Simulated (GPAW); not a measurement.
Ti3As:

```xyz
8
Lattice="5.0218 0.0000 0.0000 0.0000 5.0218 0.0000 0.0000 0.0000 5.0218" Properties=species:S:1:pos:R:3 pbc="T T T"
As    0.0000    0.0000    0.0000
As    2.5109    2.5109    2.5109
Ti    0.0000    2.5109    3.7663
Ti    0.0000    2.5109    1.2554
Ti    3.7663    0.0000    2.5109
Ti    1.2554    0.0000    2.5109
Ti    2.5109    3.7663    0.0000
Ti    2.5109    1.2554    0.0000
```

The cell comes from a database or a generator and needn't be the stable form of this composition.

```yaml
Program: GPAW 26.7.0
Task: relaxation of cell and atoms
Functional: PBEsol
Dispersion: D4
Potentials_or_basis: PAW data sets generated in the run's folder for this functional
Cutoff: 600 eV
Basis: pw
k_mesh: 4 × 4 × 4
Occupations: fermi-dirac, width 0.05 eV
Spin: no spin polarisation
```

At the start: pressure -6.7 GPa; volume 15.83 Å³/atom.

**Question.** How do energy, volume and symmetry change on relaxing?

**Answer.** Over 4 steps the energy falls by 13.7 meV/atom and the volume is 15.03 Å³/atom (-5.0 %); space group Pm-3n (No. 223, to 0.05 Å).

Step by step:
```csv
step,energy change (eV),largest force (eV/Å),pressure (GPa),volume (Å³)
1,0.0000,0.0000,-6.69,126.64
2,-0.0163,0.0000,-6.28,126.19
3,-0.1077,0.0000,0.39,119.91
4,-0.1099,0.0000,-0.02,120.25
```

Final structure:
```yaml
crystal:
  lattice:
    - [4.93584, 0.00000, 0.00000]
    - [0.00000, 4.93584, 0.00000]
    - [0.00000, 0.00000, 4.93584]
  atoms:
    - { symbol: As, position: [0.00000, 0.00000, 0.00000] }
    - { symbol: As, position: [0.50000, 0.50000, 0.50000] }
    - { symbol: Ti, position: [0.00000, 0.50000, 0.75000] }
    - { symbol: Ti, position: [0.00000, 0.50000, 0.25000] }
    - { symbol: Ti, position: [0.75000, 0.00000, 0.50000] }
    - { symbol: Ti, position: [0.25000, 0.00000, 0.50000] }
    - { symbol: Ti, position: [0.50000, 0.75000, 0.00000] }
    - { symbol: Ti, position: [0.50000, 0.25000, 0.00000] }
```

Caveat: the real-space grid changes only in steps as the cell moves; pairwise dispersion overbinds metals, which lowers pressure and volume.

Time and hardware: the PBEsol+D4 cell relaxation behind this (8 atoms in its input) needed 5 min of wall time on one thread of Arm Neoverse V1. The host was shared with other jobs, which can slow a run.
